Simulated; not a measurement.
**YN: stress in a strained cell**

Aim: deform YN (zz strain of +3 %) and compute stress, forces and field gradients with LAPW, PAW and all-electron datasets made for the crystal.

Computed with an electronic-structure code (DFT PBE, scalar-relativistic, unless a step's input says otherwise).

## Step 1: Starting point

Symmetry: Fm-3m, No. 225, cubic system. Conventional cell: a = 4.877 Å, b = 4.877 Å, c = 4.877 Å, α = 90.00°, β = 90.00°, γ = 90.00°. Y (site symmetry m-3m) is surrounded by 6 N at 2.44 Å. N (site symmetry m-3m) is surrounded by 6 Y at 2.44 Å.

Coordinates:

```xyz
2
Lattice="0.0000 2.4385 2.4385 2.4385 0.0000 2.4385 2.4385 2.4385 0.0000" Properties=species:S:1:pos:R:3 pbc="T T T"
Y     0.0000    0.0000    0.0000
N     2.4385    2.4385    2.4385
```

Atoms are numbered in the order of the input: Y1, N2.

## Step 2: After the deformation

Space group Fm-3m before, I4/mmm after.

## Step 3: LAPW, all electrons

input.yaml reads:

```yaml
crystal:
  lattice:
    - [0.0, 2.4385, 2.511655]
    - [2.4385, 0.0, 2.511655]
    - [2.4385, 2.4385, 0.0]
  atoms:
    - { symbol: "Y", position: [0.0, 0.0, 0.0] }
    - { symbol: "N", position: [0.5, 0.5, 0.5] }
kpoints:
  mp_grid: { grid: [9, 9, 9] }
  band_path:
    path:
      - [0.0, 0.0, 0.0]
      - [0.0, 0.5, 0.5]
      - [0.25, 0.75, 0.5]
      - [0.0, 0.5, 0.0]
      - [0.0, 0.0, 0.0]
      - [0.5, 0.5, 0.0]
      - [0.3678244886, 0.6321755114, 0.0]
      - [-0.3678244886, 0.3678244886, 0.0]
      - [0.0, 0.0, 0.0]
    npoints: 5
scf:
  occupations: { method: fermi_dirac, width: 0.03 }
hamiltonian:
  xc: pbe
  pseudopotentials: { kind: all_electron, lapw: { basis_error: 0.0005 } }
output:
  forces: true
  stress: true
  eigenvalues: true
```

Started as:

```console
$ dft run input.yaml --threads 1 --pin off --max-ram 3072MiB --backend cpu --events-out ev --progress --plain --runs-dir out
```

Log, shortened:

```text
LAPW: plane waves up to 8.331 Å⁻¹, error target 5.0e-4 eV per atom; small_component_spin mean_spin; N in spheres of 1.134 Å, 7 of its electrons in bands, Dirac shells []; Y in spheres of 1.305 Å, 29 of its electrons in bands, Dirac shells []
[...]
Pseudopotentials: kind: all_electron
Pseudopotential: Y, LAPW, valence charge 29, Koelling and Harmon's equation, gaussian nucleus
Pseudopotential: N, LAPW, valence charge 7, Koelling and Harmon's equation, gaussian nucleus
Functional definition: PBE
[...]
Crystal: 2 atoms, lattice volume = 29.870 Å³
Basis set: ecut = 264.4490572449489 eV, 291 PW (Γ), exchange–correlation at level 2
Bands: 22, of which v1, the nominal top of the filled ones, is band 18 counted from 1 (17 counted from 0)
Symmetry: 16 space group operations
Space group: I4/mmm (ITA 139), of the structure as read, at distance tolerance 3.1e-5 Å
k-points: 75 of 729
[...]
SCF iter   1: F=—  HF=-93615.237200 eV  |F-HF|=—  |Δ(HF+E_count)|=         —  Δρ=1.08e-1  dr2=5.29e0  ethr=1.47e-2  ⟨swp⟩=2.0  Hψ=10959  notcnv=0
[...]
the basis was enlarged: its passes take 178.0 KiB over the memory plan, 1 of 1 planned eigensolver slots
[...]
SCF iter   9: F=-93612.847039 eV  HF=-93612.847039 eV  |F-HF|=3.78e-10  |Δ(HF+E_count)|=   4.52e-8  Δρ=7.54e-7  dr2=1.78e-10  ethr=4.78e-10  ⟨swp⟩=2.5  Hψ=5073  notcnv=0
[...]
NSCF: frozen V_eff on 41 k-points
SCF converged after 9 iterations
Free energy (F): -93612.847039 eV
[...]
E sigma→0 (E₀):  -93612.847013 eV
Entropy (-TS):   -0.000053 eV (-0.026 meV/atom)
Fermi energy:    13.450109 eV
[...]
--- Forces (eV/Å), atoms counted from 1 ---
  atom   1  Y     -0.00000000     0.00000000    -0.00000000
  atom   2  N      0.00000000     0.00000000    -0.00000000
[...]
--- Stress (GPa, compression-positive) ---
        0.538261       0.000000      -0.000000
        0.000000       0.538261      -0.000000
       -0.000000      -0.000000      -5.559727
  P = ⅓ Tr σ = -1.4944 GPa (-14.944 kbar)
--- Band table (eV; the first three rows and the last of 75) ---
  k-point 0: bands = ["-361.5037", "-348.0823", "-265.7968", "-265.7870", "-265.7870", "-130.4074", "-130.4074", "-130.4017", "-130.4004", "-130.3918", "-27.5820", "-7.2748", "-7.2439", "-7.2439", "0.4750", "13.2339", "13.3483", "13.3483", "16.2517", "16.5069", "16.5069", "17.1175"]
[...]
```

Wall time 18 s (1 thread of Arm Neoverse V1, shared host); peak memory 0.36 GiB.

Result: pressure -1.49 GPa; gap 0.17 eV, indirect from Γ to X.

## Step 4: Frozen-core PAW

input.yaml reads:

```yaml
crystal:
  lattice:
    - [0.0, 2.4385, 2.511655]
    - [2.4385, 0.0, 2.511655]
    - [2.4385, 2.4385, 0.0]
  atoms:
    - { symbol: "Y", position: [0.0, 0.0, 0.0] }
    - { symbol: "N", position: [0.5, 0.5, 0.5] }
kpoints:
  mp_grid: { grid: [9, 9, 9] }
scf:
  occupations: { method: fermi_dirac, width: 0.03 }
hamiltonian:
  xc: pbe
  pseudopotentials: { kind: paw }
output:
  forces: true
  stress: true
  eigenvalues: true
  efg: { contact_densities: true }
```

Started as:

```console
$ dft run input.yaml --threads 1 --pin off --max-ram 3072MiB --backend cpu --events-out ev --progress --plain --runs-dir out
```

Log, shortened:

```text
Y: output.efg is read without spin–orbit coupling, which moves field gradients at and beside such atoms by some per cent and up to a factor of two; PAW files take it under magnetization.noncollinear and magnetization.spin_orbit
[...]
Pseudopotentials: kind: paw
Pseudopotential: Y, paw, valence charge 11, recommended cutoff 420 eV (normal)
Pseudopotential: N, paw, valence charge 5, recommended cutoff 420 eV (normal)
[... 1 set-up line as earlier in the session ...]
[...]
Crystal: 2 atoms, lattice volume = 29.870 Å³
Basis set: ecut = 420 eV, 561 PW (Γ), exchange–correlation on 48×48×48 points (8 copies of the dense FFT grid, shifted against one another)
Bands: 12, of which v1, the nominal top of the filled ones, is band 8 counted from 1 (7 counted from 0)
[... 2 set-up lines as earlier in the session ...]
k-points: 75 of 729
[...]
Fermi energy:    11.807751 eV
[...]
--- Forces (eV/Å), atoms counted from 1 ---
  atom   1  Y      0.00000000     0.00000000     0.00000000
  atom   2  N      0.00000000    -0.00000000    -0.00000000
[...]
--- Stress (GPa, compression-positive) ---
        0.507702       0.000000      -0.000000
        0.000000       0.507702      -0.000000
       -0.000000      -0.000000      -5.590683
  P = ⅓ Tr σ = -1.5251 GPa (-15.251 kbar)
--- PAW observables at the nuclei: V_zz in 10²¹ V/m², potentials from the cell's mean, atoms counted from 1 ---
  atom   1  Y  V_zz =    +4.160294   η = 0.0000   by run symmetry: allowed
            electrostatic potential = -5718.975351 V   contact ρ = 443891.708867 e/Å³
  atom   2  N  V_zz =    +0.900793   η = 0.0000   by run symmetry: allowed
            electrostatic potential = -520.307345 V   contact ρ = 1415.585714 e/Å³
--- Band table (eV; the first three rows and the last of 75) ---
  k-point 0: bands = ["-29.2254", "-8.9182", "-8.8869", "-8.8869", "-1.1703", "11.5903", "11.7052", "11.7052", "14.6102", "14.8650", "14.8650", "15.4704"]
[...]
```

Wall time 2.8 s (1 thread of Arm Neoverse V1, shared host); peak memory 0.33 GiB.

Result: pressure -1.53 GPa; gap on the k mesh 0.23 eV (an odd mesh misses the zone boundary); Vzz Y1 4.16 (η = 0.00), N2 0.90 (η = 0.00) (10²¹ V/m²).

## Step 5: All-electron PAW on datasets made for the crystal

Changes to input.yaml since step 4:

```diff
@@ -14,3 +14,3 @@
   xc: pbe
-  pseudopotentials: { kind: paw }
+  pseudopotentials: { kind: all_electron, datasets: crystal }
 output:
```

Started as:

```console
$ dft run input.yaml --threads 1 --pin off --max-ram 3072MiB --backend cpu --events-out ev --progress --plain --runs-dir out
```

Log, shortened:

```text
[...]
Y: output.efg is read without spin–orbit coupling, which moves field gradients at and beside such atoms by some per cent and up to a factor of two; PAW files take it under magnetization.noncollinear and magnetization.spin_orbit
[...]
[... 1 set-up line as earlier in the session ...]
Pseudopotential: Y, paw, valence charge 11, recommended cutoff 260 eV (normal), Koelling and Harmon's equation, gaussian nucleus
Pseudopotential: N, paw, valence charge 5, recommended cutoff 260 eV (normal), Koelling and Harmon's equation, gaussian nucleus
[... 1 set-up line as earlier in the session ...]
[...]
Crystal: 2 atoms, lattice volume = 29.870 Å³
Basis set: ecut = 260 eV, 283 PW (Γ), exchange–correlation on 40×40×40 points (8 copies of the dense FFT grid, shifted against one another)
Bands: 12, of which v1, the nominal top of the filled ones, is band 8 counted from 1 (7 counted from 0)
[... 1 set-up line as earlier in the session ...]
[...]
--- Forces (eV/Å), atoms counted from 1 ---
  atom   1  Y      0.00000000     0.00000000     0.00000000
  atom   2  N      0.00000000    -0.00000000    -0.00000000
[...]
--- Stress (GPa, compression-positive) ---
        0.538903       0.000000      -0.000000
        0.000000       0.538903      -0.000000
       -0.000000      -0.000000      -5.560200
  P = ⅓ Tr σ = -1.4941 GPa (-14.941 kbar)
--- PAW observables at the nuclei: V_zz in 10²¹ V/m², potentials from the cell's mean, atoms counted from 1 ---
  atom   1  Y  V_zz =    +4.083126   η = 0.0000   by run symmetry: allowed
            electrostatic potential = -5718.884977 V   contact ρ = 443960.641858 e/Å³
  atom   2  N  V_zz =    +0.899131   η = 0.0000   by run symmetry: allowed
            electrostatic potential = -520.374745 V   contact ρ = 1415.845427 e/Å³
--- Band table (eV; the first three rows and the last of 75) ---
  k-point 0: bands = ["-27.5822", "-7.2750", "-7.2442", "-7.2442", "0.4750", "13.2338", "13.3482", "13.3482", "16.2516", "16.5068"]
[...]
```

It took 7.1 s on 1 thread of Arm Neoverse V1, shared host; peak memory 0.39 GiB.

Read from it: pressure -1.49 GPa; Vzz Y1 4.08 (η = 0.00), N2 0.90 (η = 0.00) (10²¹ V/m²).

## Step 6: Side by side

Stress (GPa, compression positive):

| method | xx | yy | zz | yz | xz | xy |
| --- | --- | --- | --- | --- | --- | --- |
| LAPW | 0.54 | 0.54 | -5.56 | 0.00 | 0.00 | 0.00 |
| PAW | 0.51 | 0.51 | -5.59 | 0.00 | 0.00 | 0.00 |
| crystal datasets | 0.54 | 0.54 | -5.56 | 0.00 | 0.00 | 0.00 |

| method | pressure (GPa) | gap on the k mesh (eV) | Vzz Y1 (10²¹ V/m²) | Vzz N2 (10²¹ V/m²) | SCF cycles, all passes |
| --- | --- | --- | --- | --- | --- |
| LAPW | -1.49 | 0.23 | – | – | 9 |
| PAW | -1.53 | 0.23 | 4.16 | 0.90 | 6 |
| crystal datasets | -1.49 | – | 4.08 | 0.90 | 9 |

## Step 7: Results

```
                                 quantity                                              value
                                 pressure  LAPW -1.49, PAW -1.53, crystal datasets -1.49 GPa
largest shear or deviatoric stress (LAPW)                                           4.07 GPa
```

The largest part of the stress beyond the pressure is 4.07 GPa in size, in the zz component; the atoms are carried along and not relaxed. No run of the undeformed cell stands beside it, so the pressure holds what the given cell had before the change. PAW: stress within 0.03 GPa of LAPW. Crystal datasets: stress within 0.01 GPa of LAPW.
